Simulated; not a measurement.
# Ba2Pb3: from a guess to a relaxed structure, part 3 of 3

Aim: relax a trial structure of Ba2Pb3 and see where it ends.

DFT PBE, scalar-relativistic, plane waves, PAW. Earlier steps stand in the parts before.

### 4 Final relaxation

The end of the coarse run is made exact in the group found at a tolerance of 0.06 Å and reduced to its primitive cell.

File input.yaml:

```yaml
crystal:
  lattice:
    - [5.7497282452, 0.0, 0.0]
    - [-2.8748641226, 4.9794107252, 0.0]
    - [0.0, 0.0, 7.4607759132]
  atoms:
    - { symbol: Ba, position: [0.6666666667, 0.3333333333, 0.3124451426] }
    - { symbol: Ba, position: [0.3333333333, 0.6666666667, 0.6875548574] }
    - { symbol: Pb, position: [0.6666666667, 0.3333333333, 0.844297942] }
    - { symbol: Pb, position: [0.3333333333, 0.6666666667, 0.155702058] }
    - { symbol: Pb, position: [0.0, 0.0, 0.0] }
basis:
  ecutwfc: 420
kpoints:
  mp_grid: { grid: [12, 12, 6] }
hamiltonian:
  xc: pbe
scf:
  occupations: { method: gaussian, width: 0.1 }
output:
  forces: true
  stress: true
  eigenvalues: true
relax:
  adjacent_minimum: "off"
  f_tol: 0.01
  max_steps: 80
  cell: { stress_tol: 0.05 }
```

Command:

```bash
$ dft run input.yaml --threads 1 --pin off --max-ram 2560MiB --backend cpu --events-out ev --progress --plain --runs-dir out
```

Log:

```text
Warning: RAYON_NUM_THREADS=1 ignored (pool sized by the plan → 1); use --threads N
Engine: dft, aarch64-unknown-linux-gnu
Pseudopotentials: kind: paw
Pseudopotential: Ba, paw, valence charge 10, recommended cutoff 420 eV (normal), Ba.paw
Pseudopotential: Pb, paw, valence charge 14, recommended cutoff 420 eV (normal), Pb.paw
Functional definition: PBE
  parameter kappa = 0.804
  parameter beta = 0.06672455060314922
  exchange = pbe_x(kappa = kappa, mu = beta*pi^2/3)
  correlation = pbe_c(beta = beta)
Crystal: 5 atoms, lattice volume = 213.604 Å³
Basis set: ecut = 420 eV, 4201 PW (Γ), exchange–correlation on 80×80×100 points (8 copies of the dense FFT grid, shifted against one another)
Bands: 38, of which v1, the nominal top of the filled ones, is band 31 counted from 1 (30 counted from 0)
Symmetry: 12 space group operations
Space group: P-3m1 (ITA 164), of the structure as read, at distance tolerance 6.0e-5 Å
k-points: 100 of 864
Non-local potential: Ba, projectors of the file, l = 0: 3, l = 1: 2, l = 2: 2, l = 3: 2
Non-local potential: Pb, projectors of the file, l = 0: 2, l = 1: 2, l = 2: 2, l = 3: 2
PAW form: soft (Blöchl's): semilocal exchange-correlation on the pseudo side does not see the compensation charge
PAW one-centre angular grid: Ba, 194 points (default); XC on 64 Gauss nodes
PAW one-centre angular grid: Pb, 590 points (default); XC on 64 Gauss nodes
Initial density: superposition of atomic densities (neutral atoms: chi_scale 0, normalization atom), corrected by the library's trained network
Initial wavefunctions: pseudopotential atomic-orbital guess
Functional: x = pbe(κ = 0.804, μ = 0.2195149727645171), c = pbe(β = 0.06672455060314922)
SCF iter   1: F=—  HF=-47619.784291 eV  |F-HF|=—  |Δ(HF+E_count)|=         —  Δρ=1.80e-3  dr2=1.76e-2  ethr=1.77e-3  ⟨swp⟩=10.3  Hψ=21240  notcnv=0  defer=1
preconditioner: auto → LDOS  [metal: Δε(μ)=0.037 eV  Ē_g=14.077 eV  σ=0.100 eV  W_gap=0.20  n_scr=40 (ndim 8)  ℏωp=19.3 eV  f_vac=0.044  D(μ)=4.42/eV (n_scr^D=22)  β→1.0]
SCF iter   2: F=—  HF=-47619.781674 eV  |F-HF|=—  |Δ(HF+E_count)|=   2.62e-3  Δρ=1.24e-3  dr2=7.12e-3  ethr=2.84e-5  ⟨swp⟩=2.0  Hψ=7518  notcnv=0  defer=2
SCF iter   3: F=—  HF=-47619.780826 eV  |F-HF|=—  |Δ(HF+E_count)|=   8.48e-4  Δρ=4.81e-4  dr2=1.07e-3  ethr=1.15e-5  ⟨swp⟩=2.0  Hψ=6142  notcnv=0  defer=2
SCF iter   4: F=—  HF=-47619.780653 eV  |F-HF|=—  |Δ(HF+E_count)|=   1.72e-4  Δρ=1.63e-4  dr2=1.05e-4  ethr=1.73e-6  ⟨swp⟩=2.0  Hψ=6066  notcnv=0  defer=3
SCF iter   5: F=—  HF=-47619.780655 eV  |F-HF|=—  |Δ(HF+E_count)|=   2.05e-6  Δρ=3.68e-5  dr2=6.65e-6  ethr=1.69e-7  ⟨swp⟩=2.8  Hψ=6592  notcnv=0  defer=3
SCF iter   6: F=—  HF=-47619.780620 eV  |F-HF|=—  |Δ(HF+E_count)|=   3.47e-5  Δρ=1.31e-5  dr2=4.54e-7  ethr=1.07e-8  ⟨swp⟩=2.3  Hψ=6074  notcnv=0  defer=3
SCF iter   7: F=-47619.780620 eV  HF=-47619.780620 eV  |F-HF|=9.79e-9  |Δ(HF+E_count)|=   4.52e-9  Δρ=3.44e-6  dr2=4.94e-8  ethr=1.61e-10  ⟨swp⟩=10.9  Hψ=21207  notcnv=0
SCF 1 converged in 7 iterations: F = -47619.780620 eV  dr2 = 4.94e-8
relax step   1: F+E_penalty+E_count = -47619.78062048 eV  Δ(F+E_penalty+E_count) = +0.000e0 eV  max|allowed force component| = 5.274e-2 eV/Å  Δτ_max = 0.0000 Å  P = +0.021 GPa  Ω = 213.604 Å³  (7 SCF iters, dr2 threshold 1.00e-7 eV, accepted)
Crystal: 5 atoms, lattice volume = 214.115 Å³
Basis set: ecut = 420 eV, 4213 PW (Γ), exchange–correlation on 80×80×100 points (8 copies of the dense FFT grid, shifted against one another)
Initial density: handed on by an earlier stage of this run
Initial wavefunctions: those handed on with the density
iter 1 solved again at ethr=2.75e-6 eV; its pass at ethr=3.10e-3 eV (dr2=1.71e-3 eV) is discarded
SCF iter   1: F=—  HF=-47619.783743 eV  |F-HF|=—  |Δ(HF+E_count)|=         —  Δρ=5.35e-4  dr2=1.95e-3  ethr=2.75e-6  ⟨swp⟩=2.3  Hψ=19743  notcnv=0
preconditioner: auto → LDOS  [metal: Δε(μ)=0.044 eV  Ē_g=14.099 eV  σ=0.100 eV  W_gap=0.24  n_scr=40 (ndim 8)  ℏωp=19.3 eV  f_vac=0.036  D(μ)=4.32/eV (n_scr^D=22)  β→1.0]
SCF iter   2: F=—  HF=-47619.783349 eV  |F-HF|=—  |Δ(HF+E_count)|=   3.95e-4  Δρ=2.79e-4  dr2=2.11e-4  ethr=2.75e-6  ⟨swp⟩=2.0  Hψ=6219  notcnv=0
SCF iter   3: F=—  HF=-47619.783302 eV  |F-HF|=—  |Δ(HF+E_count)|=   4.65e-5  Δρ=1.17e-4  dr2=3.99e-5  ethr=3.40e-7  ⟨swp⟩=2.0  Hψ=6722  notcnv=0
SCF iter   4: F=—  HF=-47619.783261 eV  |F-HF|=—  |Δ(HF+E_count)|=   4.09e-5  Δρ=2.96e-5  dr2=4.37e-6  ethr=6.44e-8  ⟨swp⟩=2.0  Hψ=5786  notcnv=0
SCF iter   5: F=—  HF=-47619.783261 eV  |F-HF|=—  |Δ(HF+E_count)|=   8.32e-7  Δρ=9.55e-6  dr2=2.95e-7  ethr=7.05e-9  ⟨swp⟩=2.0  Hψ=5223  notcnv=0
SCF iter   6: F=-47619.783261 eV  HF=-47619.783261 eV  |F-HF|=3.22e-9  |Δ(HF+E_count)|=   4.15e-9  Δρ=1.68e-6  dr2=1.72e-8  ethr=2.80e-10  ⟨swp⟩=7.1  Hψ=17988  notcnv=0
SCF 2 converged in 6 iterations: F = -47619.783261 eV  dr2 = 1.72e-8
relax step   2: F+E_penalty+E_count = -47619.78326063 eV  Δ(F+E_penalty+E_count) = -2.640e-3 eV  max|allowed force component| = 2.338e-2 eV/Å  Δτ_max = 0.0128 Å  P = +0.016 GPa  Ω = 214.115 Å³  energy of the carried Pulay correction = -3.151e-5 eV  (6 SCF iters, dr2 threshold 1.74e-7 eV, accepted)
Crystal: 5 atoms, lattice volume = 214.931 Å³
iter 1 solved again at ethr=4.85e-6 eV; its pass at ethr=3.10e-3 eV (dr2=3.01e-3 eV) is discarded
SCF iter   1: F=—  HF=-47619.786283 eV  |F-HF|=—  |Δ(HF+E_count)|=         —  Δρ=9.04e-4  dr2=2.98e-3  ethr=4.85e-6  ⟨swp⟩=2.0  Hψ=21632  notcnv=0
preconditioner: auto → LDOS  [metal: Δε(μ)=0.017 eV  Ē_g=14.089 eV  σ=0.100 eV  W_gap=0.10  n_scr=40 (ndim 8)  ℏωp=19.3 eV  f_vac=0.036  D(μ)=4.10/eV (n_scr^D=22)  β→1.0]
SCF iter   2: F=—  HF=-47619.785834 eV  |F-HF|=—  |Δ(HF+E_count)|=   4.50e-4  Δρ=7.18e-4  dr2=1.72e-3  ethr=4.80e-6  ⟨swp⟩=2.0  Hψ=6732  notcnv=0
SCF iter   3: F=—  HF=-47619.785357 eV  |F-HF|=—  |Δ(HF+E_count)|=   4.76e-4  Δρ=8.81e-5  dr2=3.00e-5  ethr=2.78e-6  ⟨swp⟩=2.0  Hψ=6713  notcnv=0
SCF iter   4: F=—  HF=-47619.785330 eV  |F-HF|=—  |Δ(HF+E_count)|=   2.72e-5  Δρ=2.10e-5  dr2=1.97e-6  ethr=4.83e-8  ⟨swp⟩=2.0  Hψ=6280  notcnv=0
SCF iter   5: F=—  HF=-47619.785331 eV  |F-HF|=—  |Δ(HF+E_count)|=   5.68e-7  Δρ=5.92e-6  dr2=1.39e-7  ethr=3.17e-9  ⟨swp⟩=2.0  Hψ=6774  notcnv=0
SCF iter   6: F=-47619.785331 eV  HF=-47619.785331 eV  |F-HF|=4.45e-9  |Δ(HF+E_count)|=   2.40e-8  Δρ=2.25e-6  dr2=1.82e-8  ethr=1.25e-10  ⟨swp⟩=7.0  Hψ=17659  notcnv=0
SCF 3 converged in 6 iterations: F = -47619.785331 eV  dr2 = 1.82e-8
relax step   3: F+E_penalty+E_count = -47619.78533080 eV  Δ(F+E_penalty+E_count) = -2.070e-3 eV  max|allowed force component| = 6.505e-3 eV/Å  Δτ_max = 0.0214 Å  P = -0.024 GPa  Ω = 214.931 Å³  energy of the carried Pulay correction = -8.160e-5 eV  (6 SCF iters, dr2 threshold 7.75e-8 eV, accepted)
Basis set: ecut = 420 eV, 4201 PW (Γ), exchange–correlation on 80×80×108 points (8 copies of the dense FFT grid, shifted against one another)
Initial wavefunctions: pseudopotential atomic-orbital guess (no wavefunctions were taken with the density)
iter 1 solved again at ethr=3.42e-7 eV; its pass at ethr=3.10e-3 eV (dr2=2.12e-4 eV) is discarded
SCF iter   1: F=—  HF=-47619.785319 eV  |F-HF|=—  |Δ(HF+E_count)|=         —  Δρ=1.42e-5  dr2=6.71e-8  ethr=3.42e-7  ⟨swp⟩=3.1  Hψ=32064  notcnv=0
eigensolver tolerance schedule: the retry pair's looser diagonalisation over-reported the residual by 3160.34 of it (diagonalisation noise at 0.54 of the residual, at the tolerance the schedule requests for it); recorded, not acted on — ethr = c·dr2/N_el stays at c = 1.0e-1
preconditioner: auto → LDOS  [metal: Δε(μ)=0.018 eV  Ē_g=14.083 eV  σ=0.100 eV  W_gap=0.10  n_scr=40 (ndim 8)  ℏωp=19.3 eV  f_vac=0.036  D(μ)=4.07/eV (n_scr^D=22)  β→1.0]
SCF iter   2: F=—  HF=-47619.785413 eV  |F-HF|=—  |Δ(HF+E_count)|=   9.39e-5  Δρ=2.61e-6  dr2=1.76e-8  ethr=1.08e-10  ⟨swp⟩=3.0  Hψ=8358  notcnv=0
SCF iter   3: F=—  HF=-47619.785413 eV  |F-HF|=—  |Δ(HF+E_count)|=   7.51e-9  Δρ=8.56e-7  dr2=1.90e-9  ethr=2.83e-11  ⟨swp⟩=2.0  Hψ=6717  notcnv=0
SCF iter   4: F=—  HF=-47619.785413 eV  |F-HF|=—  |Δ(HF+E_count)|=   2.01e-9  Δρ=2.11e-7  dr2=2.97e-10  ethr=3.06e-12  ⟨swp⟩=2.0  Hψ=6635  notcnv=0
SCF iter   5: F=-47619.785413 eV  HF=-47619.785413 eV  |F-HF|=1.46e-11  |Δ(HF+E_count)|=  2.33e-10  Δρ=9.13e-8  dr2=2.76e-11  ethr=1.00e-12  ⟨swp⟩=7.2  Hψ=17426  notcnv=0
SCF 4 converged in 5 iterations: F = -47619.785413 eV  dr2 = 2.76e-11
relax step   4: F+E_penalty+E_count = -47619.78541263 eV  Δ(F+E_penalty+E_count) = -8.183e-5 eV  max|allowed force component| = 6.511e-3 eV/Å  Δτ_max = 0.0000 Å  P = -0.024 GPa  Ω = 214.931 Å³  stress off target by 3.24e-2 GPa  SCF on the basis re-selected at this cell (its energy is not comparable with the rows above)  (5 SCF iters)
basis re-selected at this cell: Δ(F+E_penalty+E_count) = -8.183e-5 eV, ΔP = -0.000 GPa vs the last step (what re-selecting the basis moved, of the pressure what is left beyond the Pulay correction that the steps carried, after the strain that the cell walked since its last selection, with what the two solves' SCF thresholds leave and, on support functions, any second-order correction that the steps lacked; it is no measure of the basis error at this ecutwfc). The dense FFT grid was sized anew with the basis: this SCF ran on 40×40×54 points, the steps before it on 40×40×50, so part of this shift can come from that change (see relax.cell in the input reference). This SCF's stress stands 3.24e-2 GPa from its target on what of the cell is left free (relax.cell.stress_tol is 5.00e-2 GPa) and its largest allowed force component is 6.51e-3 eV/Å (relax.f_tol is 1.00e-2 eV/Å): within both
SCF converged after 5 iterations
Free energy (F): -47619.785413 eV
Harris-Foulkes:  -47619.785413 eV  (|F-HF|=1.46e-11)
Internal energy: -47619.765057 eV  (E = F + TS)
E sigma→0 (E₀):  -47619.775235 eV
Entropy (-TS):   -0.020355 eV (-4.071 meV/atom)
Fermi energy:    7.817030 eV
--- Per-component energies (eV) ---
  E_band       = -358.399334
  E_kinetic    = 1204.244980
  E_local      = -5172.615905  (includes V_loc(G=0)·N_el)
  E_nonlocal   = 1162.328420
  E_hartree    = 2098.160431
  E_xc         = -995.851263
  E_vxc        = -665.716300  (∫ρ·V_xc dr)
  E_paw        = -41672.484297  (= ΣΔE_a)
  E_vpaw       = -1082.961825  (= ΣTr[D̂ρ^β])
  E_aug_tail   = 0.000139  (compensation charges beyond the density's cutoff)
  E_ewald      = -4243.547563
  E_smearing   = -0.020355  (= −TS)
  E_closure    = 0.000000  (closes the sum)
  Σ components = -47619.785413   (vs F -47619.785413, Δ=0.00e0)
--- Forces (eV/Å), atoms counted from 1 ---
  atom   1  Ba     0.00000000    -0.00000000    -0.00061271
  atom   2  Ba     0.00000000     0.00000000     0.00061271
  atom   3  Pb     0.00000000    -0.00000000     0.00651057
  atom   4  Pb    -0.00000000     0.00000000    -0.00651057
  atom   5  Pb     0.00000000    -0.00000000     0.00000000
  max |Σ_I F_I| component: 4.63e-18 eV/Å
--- Stress (GPa, compression-positive) ---
       -0.032350      -0.000000       0.000000
        0.000000      -0.032350       0.000000
        0.000000       0.000000      -0.008189
  P = ⅓ Tr σ = -0.0243 GPa (-0.243 kbar)
--- Band table (eV; the first three rows and the last of 100) ---
  k-point 0: bands = ["-20.7757", "-20.7476", "-9.0038", "-9.0038", "-8.9673", "-8.9673", "-8.9049", "-8.9049", "-8.9043", "-8.8618", "-8.8270", "-8.8228", "-8.8228", "-8.7983", "-8.7983", "-8.7847", "-8.7847", "-6.1485", "-6.0157", "-6.0157", "-5.9127", "-5.9127", "-5.8968", "-1.8992", "-0.0238", "1.3535", "6.2428", "6.2428", "6.3558", "6.8074", "6.8074", "7.3785", "8.9180", "8.9917", "8.9917", "9.0316", "9.0316", "9.4598"]
  k-point 1: bands = ["-20.7754", "-20.7478", "-9.0037", "-9.0037", "-8.9674", "-8.9674", "-8.9053", "-8.9053", "-8.9043", "-8.8656", "-8.8273", "-8.8228", "-8.8228", "-8.7984", "-8.7984", "-8.7844", "-8.7844", "-6.1319", "-6.0131", "-6.0131", "-5.9150", "-5.9150", "-5.9145", "-1.8672", "-0.0253", "1.3663", "6.2327", "6.2363", "6.2363", "6.7417", "6.7417", "7.1478", "8.5910", "9.0383", "9.0383", "9.2853", "9.2853", "9.9542"]
  k-point 2: bands = ["-20.7748", "-20.7483", "-9.0035", "-9.0035", "-8.9675", "-8.9675", "-8.9060", "-8.9060", "-8.9042", "-8.8727", "-8.8284", "-8.8229", "-8.8229", "-8.7986", "-8.7986", "-8.7837", "-8.7837", "-6.0866", "-6.0074", "-6.0074", "-5.9619", "-5.9199", "-5.9199", "-1.8015", "-0.0309", "1.3938", "6.0912", "6.2312", "6.2312", "6.5951", "6.6145", "6.6145", "8.4993", "9.3537", "9.3537", "9.7178", "9.7178", "10.1709"]
  k-point 99: bands = ["-20.7603", "-20.7603", "-9.0084", "-9.0084", "-8.9648", "-8.9387", "-8.9387", "-8.8774", "-8.8756", "-8.8489", "-8.8489", "-8.8267", "-8.8267", "-8.8058", "-8.8040", "-8.7782", "-8.7782", "-6.1587", "-6.1587", "-6.0619", "-5.9553", "-5.8869", "-5.8869", "-0.3884", "-0.2662", "-0.2662", "5.3599", "5.3599", "6.4672", "7.6471", "7.6703", "7.6703", "8.5968", "9.5151", "9.7676", "9.7676", "10.3529", "10.3529"]
--- Relaxed structure (3 steps of the walk, 3 accepted, 1 SCFs on fresh bases) ---
  F+E_penalty+E_count = -47619.78541263 eV   max|allowed force component| = 6.511e-3 eV/Å   (the final SCF, on the basis selected at the relaxed cell)
  cell:  # Å, volume = 214.9310 Å³
    - [5.7276274516607035, -1.9759689060939188e-33, 4.319100844589334e-18]
    - [-2.8638137258303518, 4.960270876551295, -2.1595504222946663e-18]
    - [5.604411578042049e-18, -3.845989042732152e-33, 7.56517370591077]
  atoms:
    - { symbol: Ba, position: [0.6666666666666666, 0.3333333333333333, 0.3106111626156567] }
    - { symbol: Ba, position: [0.3333333333333333, 0.6666666666666666, 0.6893888373843431] }
    - { symbol: Pb, position: [0.6666666666666666, 0.3333333333333333, 0.8488856762099487] }
    - { symbol: Pb, position: [0.3333333333333333, 0.6666666666666666, 0.1511143237900509] }
    - { symbol: Pb, position: [-4.502137229549754e-35, 4.254565561552154e-35, -1.860099803193544e-19] }
```

It took 7.5 min on 1 thread of Arm Neoverse N1, shared host; peak memory 0.84 GiB.

The steps of the relaxation:

| step | energy from step 1 (eV/cell) | largest force component (eV/Å) | pressure (GPa) | volume (Å³) |
| --- | --- | --- | --- | --- |
| 1 | 0.0000 | 0.0527 | 0.02 | 213.60 |
| 2 | -0.0026 | 0.0234 | 0.02 | 214.12 |
| 3 | -0.0047 | 0.0065 | -0.02 | 214.93 |
| 4 | -0.0048 | 0.0065 | -0.02 | 214.93 |

Step 1 is the start. Step 4 repeats the geometry before it on a plane-wave basis chosen anew for that cell, so its energy need not be comparable with the rows above.

|  | before | after | change |
| --- | --- | --- | --- |
| a (Å) | 5.750 | 5.728 | -0.4 % |
| b (Å) | 5.750 | 5.728 | -0.4 % |
| c (Å) | 7.461 | 7.565 | +1.4 % |
| volume (Å³/atom) | 42.72 | 42.99 | +0.6 % |
| shortest distance (Å) | 3.493 | 3.493 | 0.0 % |
| space group (0.01 Å) | P-3m1 | P-3m1 | same |

The run keeps the 12 symmetry operations of the start, so it could not have lowered the symmetry.

### 5 Outcome

This closing draws on all 3 parts. Changes of volume or cell count from the first structure of part 1.

```
                              quantity                                                                       value
symmetry at the end (tolerance 0.05 Å)                                                 space group P-3m1 (No. 164)
                     conventional cell  a = 5.728 Å, b = 5.728 Å, c = 7.565 Å, α = 90.00°, β = 90.00°, γ = 120.00°
                                volume                                                               42.99 Å³/atom
              energy over the elements                                                               -0.29 eV/atom
                       gap on the mesh                                                                none (metal)
```

**Reading.** The space group P-3m1 (No. 164) is kept, and the volume per atom grows by 35.0 % from the first guess. It lies below the elements, which doesn't yet make it stable: competing phases were not computed in this session. No finished test with a distortion of lower symmetry is shown, so the end may be a saddle point. The runs treat Pb without spin-orbit coupling.
